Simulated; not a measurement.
**SiO2: element swaps in one structure**

What happens to the structure of SiO2 under O → Te? Each swap replaces an element on all its sites; cell and atoms are relaxed again.

Computed with an electronic-structure code (DFT PBE, scalar-relativistic, plane waves, PAW, unless a step's input says otherwise).

1 further run of the same task is left out (set aside as unsound or not needed). Runs told in other sessions of the task aren't counted.

## 1. The structure to begin with

It takes space group R32 (No. 155, trigonal). Conventional cell: a = 8.040 Å, b = 8.040 Å, c = 7.896 Å, α = 90.00°, β = 90.00°, γ = 120.00°. Si (site symmetry 2) has 4 O at 1.62 to 1.64 Å in its first shell of neighbours. O (site symmetry 2) has 2 Si at 1.64 Å in its first shell of neighbours. O (site symmetry 2) has 2 Si at 1.62 Å in its first shell of neighbours.

Coordinates:

```
Si O
1.0
     4.02004    2.32097    2.63189
    -4.02004    2.32097    2.63189
     0.00000   -4.64194    2.63189
Si O
3 6
Direct
  0.71468 0.28532 0.50000
  0.50000 0.71468 0.28532
  0.28532 0.50000 0.71468
  0.30935 0.69065 0.50000
  0.50000 0.30935 0.69065
  0.69065 0.50000 0.30935
  0.00000 0.33402 0.66598
  0.66598 0.00000 0.33402
  0.33402 0.66598 0.00000
```

It goes back to an entry of the Materials Project, which need not be the stable form.

This cell was relaxed beforehand with the same method: volume 16.37 Å³/atom, gap on the mesh 5.57 eV.

## 2. Band edges over the zone

Contents of input.yaml:

```yaml
crystal:
  lattice:
    - [4.0200394256, 2.3209708445, 2.6318872008]
    - [-4.0200394256, 2.3209708445, 2.6318872008]
    - [0.0, -4.6419416891, 2.6318872008]
  atoms:
    - { symbol: Si, position: [0.7146837089, 0.2853162911, 0.5] }
    - { symbol: Si, position: [0.5, 0.7146837089, 0.2853162911] }
    - { symbol: Si, position: [0.2853162911, 0.5, 0.7146837089] }
    - { symbol: O, position: [0.3093517594, 0.6906482406, 0.5] }
    - { symbol: O, position: [0.5, 0.3093517594, 0.6906482406] }
    - { symbol: O, position: [0.6906482406, 0.5, 0.3093517594] }
    - { symbol: O, position: [0.0, 0.3340182142, 0.6659817858] }
    - { symbol: O, position: [0.6659817858, 0.0, 0.3340182142] }
    - { symbol: O, position: [0.3340182142, 0.6659817858, 0.0] }
basis:
  ecutwfc: 420
kpoints:
  mp_grid: { grid: [6, 6, 6] }
  band_path: { path: [VBM, CBM], npoints: 2 }
hamiltonian:
  xc: pbe
scf:
  occupations: { method: gaussian, width: 0.02 }
output:
  forces: true
  stress: true
  eigenvalues: true
checkpoint:
  read: start.run
  write: ck
  compress: false
  write_wavefunctions: false
  write_every: 100000
```

The run is started by

```bash
$ dft run input.yaml --threads 2 --pin off --max-ram 5120MiB --backend cpu --events-out ev --progress --plain --runs-dir out
```

Output, shortened:

```text
Warning: RAYON_NUM_THREADS=2 ignored (pool sized by the plan → 2); use --threads N
[...]
Pseudopotentials: kind: paw
Pseudopotential: Si, paw, valence charge 4, recommended cutoff 420 eV (normal), Si.paw
Pseudopotential: O, paw, valence charge 6, recommended cutoff 420 eV (normal), O.paw
Functional definition: PBE
[...]
Crystal: 9 atoms, lattice volume = 147.339 Å³
Basis set: ecut = 420 eV, 2841 PW (Γ), exchange–correlation on 72×72×72 points (8 copies of the dense FFT grid, shifted against one another)
Bands: 33, of which v1, the nominal top of the filled ones, is band 24 counted from 1 (23 counted from 0)
Symmetry: 6 space group operations
Space group: R32 (ITA 155), of the structure as read, at distance tolerance 5.3e-5 Å
[...]
E sigma→0 (E₀):  -5322.065297 eV
Fermi energy:    2.920774 eV
[...]
--- Forces (eV/Å), atoms counted from 1 ---
  atom   1  Si     0.00119039     0.00000000    -0.00000000
  atom   2  Si    -0.00059520     0.00103091     0.00000000
  atom   3  Si    -0.00059520    -0.00103091    -0.00000000
  atom   4  O      0.00005256     0.00000000     0.00000000
  atom   5  O     -0.00002628     0.00004552     0.00000000
  atom   6  O     -0.00002628    -0.00004552    -0.00000000
  atom   7  O     -0.00094512     0.00163700     0.00000000
  atom   8  O     -0.00094512    -0.00163700    -0.00000000
[...]
--- Stress (GPa, compression-positive) ---
        0.024415      -0.000000      -0.000000
       -0.000000       0.024415       0.000000
       -0.000000       0.000000      -0.009222
  P = ⅓ Tr σ = 0.0132 GPa (0.132 kbar)
--- Band table (eV; the first three rows and the last of 32) ---
[...]
```

It took 32 s on 2 threads of Arm Neoverse V2, shared host; peak memory 0.4 GiB.

start.run is the saved state of the run that this one goes on from.

Valence top (0.198, 0.198, 0.198), conduction bottom (0.000, 0.000, 0.000) in fractional k; the gap is 5.566 eV.

## 3. The substitution O → Te

SiTe2 starts from the relaxed positions of SiO2, with all lengths scaled by 1.348, a guess from tabulated radii.

## 4. Quick check of gap, pressure and forces (SiTe2)

Contents of input.yaml:

```yaml
crystal:
  lattice:
    - [5.4200363203, 3.1292594285, 3.5484538108]
    - [-5.4200363203, 3.1292594285, 3.5484538108]
    - [0.0, -6.2585188571, 3.5484538108]
  atoms:
    - { symbol: Si, position: [0.7146837089, 0.2853162911, 0.5] }
    - { symbol: Si, position: [0.5, 0.7146837089, 0.2853162911] }
    - { symbol: Si, position: [0.2853162911, 0.5, 0.7146837089] }
    - { symbol: Te, position: [0.3093517594, 0.6906482406, 0.5] }
    - { symbol: Te, position: [0.5, 0.3093517594, 0.6906482406] }
    - { symbol: Te, position: [0.6906482406, 0.5, 0.3093517594] }
    - { symbol: Te, position: [0.0, 0.3340182142, 0.6659817858] }
    - { symbol: Te, position: [0.6659817858, 0.0, 0.3340182142] }
    - { symbol: Te, position: [0.3340182142, 0.6659817858, 0.0] }
basis:
  ecutwfc: 420
kpoints:
  mp_grid: { grid: [3, 3, 3] }
hamiltonian:
  xc: pbe
scf:
  occupations: { method: gaussian, width: 0.1 }
output:
  forces: true
  stress: true
  eigenvalues: true
```

The run is started by

```bash
$ dft run input.yaml --threads 2 --pin off --max-ram 5120MiB --backend cpu --events-out ev --progress --plain --runs-dir out
```

Output:

```text
Warning: RAYON_NUM_THREADS=2 ignored (pool sized by the plan → 2); use --threads N
Engine: dft, aarch64-unknown-linux-gnu
Pseudopotentials: kind: paw
Pseudopotential: Si, paw, valence charge 4, recommended cutoff 420 eV (normal), Si.paw
Pseudopotential: Te, paw, valence charge 16, recommended cutoff 420 eV (normal), Te.paw
Functional definition: PBE
  parameter kappa = 0.804
  parameter beta = 0.06672455060314922
  exchange = pbe_x(kappa = kappa, mu = beta*pi^2/3)
  correlation = pbe_c(beta = beta)
Crystal: 9 atoms, lattice volume = 361.106 Å³
Basis set: ecut = 420 eV, 7031 PW (Γ), exchange–correlation on 100×100×100 points (8 copies of the dense FFT grid, shifted against one another)
Bands: 65, of which v1, the nominal top of the filled ones, is band 54 counted from 1 (53 counted from 0)
Symmetry: 6 space group operations
Space group: R32 (ITA 155), of the structure as read, at distance tolerance 7.1e-5 Å
k-points: 6 of 27 (time reversal used)
Non-local potential: Si, projectors of the file, l = 0: 2, l = 1: 2, l = 2: 2
Non-local potential: Te, projectors of the file, l = 0: 2, l = 1: 2, l = 2: 2, l = 3: 2
PAW form: soft (Blöchl's): semilocal exchange-correlation on the pseudo side does not see the compensation charge
PAW one-centre angular grid: Si, 110 points (default); XC on 64 Gauss nodes
PAW one-centre angular grid: Te, 590 points (default); XC on 64 Gauss nodes
Initial density: superposition of atomic densities (neutral atoms: chi_scale 0, normalization atom), corrected by the library's trained network
Initial wavefunctions: pseudopotential atomic-orbital guess
Functional: x = pbe(κ = 0.804, μ = 0.2195149727645171), c = pbe(β = 0.06672455060314922)
SCF iter   1: F=—  HF=-43775.101203 eV  |F-HF|=—  |Δ(HF+E_count)|=         —  Δρ=3.42e-3  dr2=1.06e-1  ethr=1.77e-3  ⟨swp⟩=9.2  Hψ=1784  notcnv=0  defer=4
preconditioner: auto → Resta (q_TF=auto, 2.231 Å⁻¹)  ε∞=3.1  [insulator: Δε(μ)=0.296 eV  Ē_g=9.387 eV  σ=0.100 eV  W_gap=0.96  n_scr=74 (ndim 8)  ℏωp=13.5 eV  f_vac=0.320  D(μ)=0.10/eV (n_scr^D=0)  ε∞_Penn≈3.1]
SCF iter   2: F=—  HF=-43775.084610 eV  |F-HF|=—  |Δ(HF+E_count)|=   1.66e-2  Δρ=1.79e-3  dr2=2.32e-2  ethr=9.80e-5  ⟨swp⟩=2.0  Hψ=542  notcnv=0  defer=5
SCF iter   3: F=—  HF=-43775.081238 eV  |F-HF|=—  |Δ(HF+E_count)|=   3.37e-3  Δρ=4.04e-4  dr2=1.17e-3  ethr=2.15e-5  ⟨swp⟩=2.0  Hψ=492  notcnv=0  defer=1
automatic band count: iteration 3 solves 64 bands in place of 65: the levels show a gap, and the empty bands left out lie too high to hold charge; the band table lists the bands solved (type scf.n_extra_bands for more)
SCF iter   4: F=—  HF=-43775.081338 eV  |F-HF|=—  |Δ(HF+E_count)|=   1.00e-4  Δρ=1.35e-4  dr2=1.38e-4  ethr=1.08e-6  ⟨swp⟩=2.0  Hψ=507  notcnv=0  defer=1
SCF iter   5: F=—  HF=-43775.081387 eV  |F-HF|=—  |Δ(HF+E_count)|=   4.98e-5  Δρ=4.47e-5  dr2=1.76e-5  ethr=1.28e-7  ⟨swp⟩=2.0  Hψ=542  notcnv=0  defer=1
SCF iter   6: F=—  HF=-43775.081616 eV  |F-HF|=—  |Δ(HF+E_count)|=   2.29e-4  Δρ=1.53e-5  dr2=1.72e-6  ethr=1.63e-8  ⟨swp⟩=3.0  Hψ=687  notcnv=0  defer=1
SCF iter   7: F=—  HF=-43775.081617 eV  |F-HF|=—  |Δ(HF+E_count)|=   9.06e-7  Δρ=4.78e-6  dr2=1.53e-7  ethr=1.60e-9  ⟨swp⟩=2.0  Hψ=677  notcnv=0  defer=1
SCF iter   8: F=-43775.081617 eV  HF=-43775.081617 eV  |F-HF|=8.66e-10  |Δ(HF+E_count)|=   3.23e-8  Δρ=1.26e-6  dr2=9.32e-9  ethr=9.26e-11  ⟨swp⟩=12.2  Hψ=1692  notcnv=0
SCF 1 converged in 8 iterations: F = -43775.081617 eV  dr2 = 9.32e-9
SCF converged after 8 iterations
Free energy (F): -43775.081617 eV
Harris-Foulkes:  -43775.081617 eV  (|F-HF|=8.66e-10)
Internal energy: -43775.080910 eV  (E = F + TS)
E sigma→0 (E₀):  -43775.081263 eV
Entropy (-TS):   -0.000707 eV (-0.079 meV/atom)
Fermi energy:    4.268139 eV
--- Per-component energies (eV) ---
  E_band       = -2017.256107
  E_kinetic    = 1257.294607
  E_local      = -13407.323841  (includes V_loc(G=0)·N_el)
  E_nonlocal   = -1770.726795
  E_hartree    = 7492.998042
  E_xc         = -930.061424
  E_vxc        = -789.430281  (∫ρ·V_xc dr)
  E_paw        = -29517.528882  (= ΣΔE_a)
  E_vpaw       = -2293.060368  (= ΣTr[D̂ρ^β])
  E_aug_tail   = -0.001181  (compensation charges beyond the density's cutoff)
  E_ewald      = -6899.731435
  E_smearing   = -0.000707  (= −TS)
  E_closure    = -0.000000  (closes the sum)
  Σ components = -43775.081617   (vs F -43775.081617, Δ=0.00e0)
--- Forces (eV/Å), atoms counted from 1 ---
  atom   1  Si    -1.96517571     0.00000000     0.00000000
  atom   2  Si     0.98258785    -1.70189209    -0.00000000
  atom   3  Si     0.98258785     1.70189209     0.00000000
  atom   4  Te    -5.81778761     0.00000000     0.00000000
  atom   5  Te     2.90889380    -5.03835186    -0.00000000
  atom   6  Te     2.90889380     5.03835186     0.00000000
  atom   7  Te     2.21742750    -3.84069709    -0.00000000
  atom   8  Te     2.21742750     3.84069709     0.00000000
  atom   9  Te    -4.43485499     0.00000000     0.00000000
  max |Σ_I F_I| component: 8.88e-16 eV/Å
--- Stress (GPa, compression-positive) ---
       22.832858       0.000000       0.000000
        0.000000      22.832858       0.000000
        0.000000       0.000000      21.387612
  P = ⅓ Tr σ = 22.3511 GPa (223.511 kbar)
--- Band table (eV; the first three rows and the last of 6) ---
  k-point 0: bands = ["-32.7382", "-32.7251", "-32.7251", "-32.5938", "-32.5930", "-32.5930", "-32.5532", "-32.5427", "-32.5427", "-32.3543", "-32.3535", "-32.3535", "-32.3521", "-32.3517", "-32.3517", "-32.2978", "-32.2938", "-32.2938", "-32.2367", "-32.2367", "-32.2229", "-32.1385", "-32.1385", "-32.1372", "-31.9895", "-31.9828", "-31.9817", "-31.9817", "-31.9802", "-31.9802", "-10.4996", "-8.8996", "-8.8996", "-7.5403", "-7.3518", "-7.3518", "-5.0302", "-5.0302", "-2.0019", "-1.3770", "-1.3770", "-0.9713", "-0.0907", "1.1060", "1.1060", "1.6614", "2.3693", "2.3693", "2.8643", "3.0223", "3.0223", "3.7362", "3.7362", "4.1309", "4.4027", "5.7351", "5.7351", "7.5679", "7.5679", "7.7334", "8.2142", "8.4023", "8.4023", "8.6729"]
  k-point 1: bands = ["-32.7361", "-32.7308", "-32.7213", "-32.5938", "-32.5934", "-32.5926", "-32.5516", "-32.5475", "-32.5394", "-32.3541", "-32.3538", "-32.3533", "-32.3520", "-32.3519", "-32.3518", "-32.2979", "-32.2939", "-32.2938", "-32.2367", "-32.2367", "-32.2229", "-32.1387", "-32.1386", "-32.1372", "-31.9895", "-31.9829", "-31.9817", "-31.9817", "-31.9802", "-31.9800", "-10.3481", "-9.5040", "-8.4719", "-7.5285", "-7.4441", "-7.2701", "-5.5904", "-4.0544", "-2.1285", "-1.6035", "-1.2898", "-1.1493", "0.0344", "1.1501", "1.3295", "1.4443", "2.1932", "2.2766", "2.4372", "2.9092", "3.0776", "3.3540", "3.8374", "4.0123", "4.9871", "5.5995", "6.2881", "7.2886", "7.7951", "8.2620", "8.4148", "8.4991", "8.7456", "9.0174"]
  k-point 2: bands = ["-32.7360", "-32.7309", "-32.7213", "-32.5939", "-32.5933", "-32.5926", "-32.5516", "-32.5474", "-32.5393", "-32.3540", "-32.3539", "-32.3533", "-32.3520", "-32.3519", "-32.3518", "-32.2979", "-32.2939", "-32.2938", "-32.2367", "-32.2367", "-32.2229", "-32.1387", "-32.1386", "-32.1371", "-31.9895", "-31.9830", "-31.9817", "-31.9817", "-31.9802", "-31.9799", "-10.1526", "-9.7376", "-8.6105", "-7.5240", "-7.3900", "-7.2472", "-5.4872", "-3.5193", "-2.6365", "-1.6121", "-1.3280", "-1.1684", "0.1113", "1.1518", "1.2411", "1.5367", "2.0489", "2.1836", "2.4669", "2.8319", "3.0313", "3.1381", "3.6343", "3.9674", "5.1987", "6.0876", "6.5253", "7.0934", "8.0065", "8.1140", "8.4424", "8.4844", "8.7804", "9.1758"]
  k-point 5: bands = ["-32.7360", "-32.7308", "-32.7213", "-32.5938", "-32.5933", "-32.5927", "-32.5515", "-32.5474", "-32.5393", "-32.3541", "-32.3539", "-32.3531", "-32.3520", "-32.3519", "-32.3517", "-32.2980", "-32.2940", "-32.2939", "-32.2367", "-32.2367", "-32.2230", "-32.1388", "-32.1387", "-32.1371", "-31.9895", "-31.9831", "-31.9817", "-31.9817", "-31.9800", "-31.9800", "-10.0811", "-9.5434", "-9.1144", "-7.5389", "-7.3205", "-7.2635", "-4.7913", "-3.8631", "-2.6556", "-1.7658", "-1.3592", "-1.0927", "0.1713", "1.1157", "1.3947", "1.4481", "1.8414", "2.1708", "2.5573", "2.6902", "2.9076", "3.1772", "3.2960", "3.5604", "5.9229", "6.3496", "7.0274", "7.5169", "7.7284", "8.1066", "8.2522", "8.3203", "8.9360", "9.2980"]
```

Run time: 7 s. Hardware: 2 threads of Arm Neoverse V2, shared host; peak memory 0.59 GiB.

The probe gives pressure 22.4 GPa, largest force 5.82 eV/Å, gap on this mesh 0.27 eV. With stress or forces this large, a rough relaxation on a coarse mesh goes ahead of the careful one.

(Continued in part 2 of 4.)
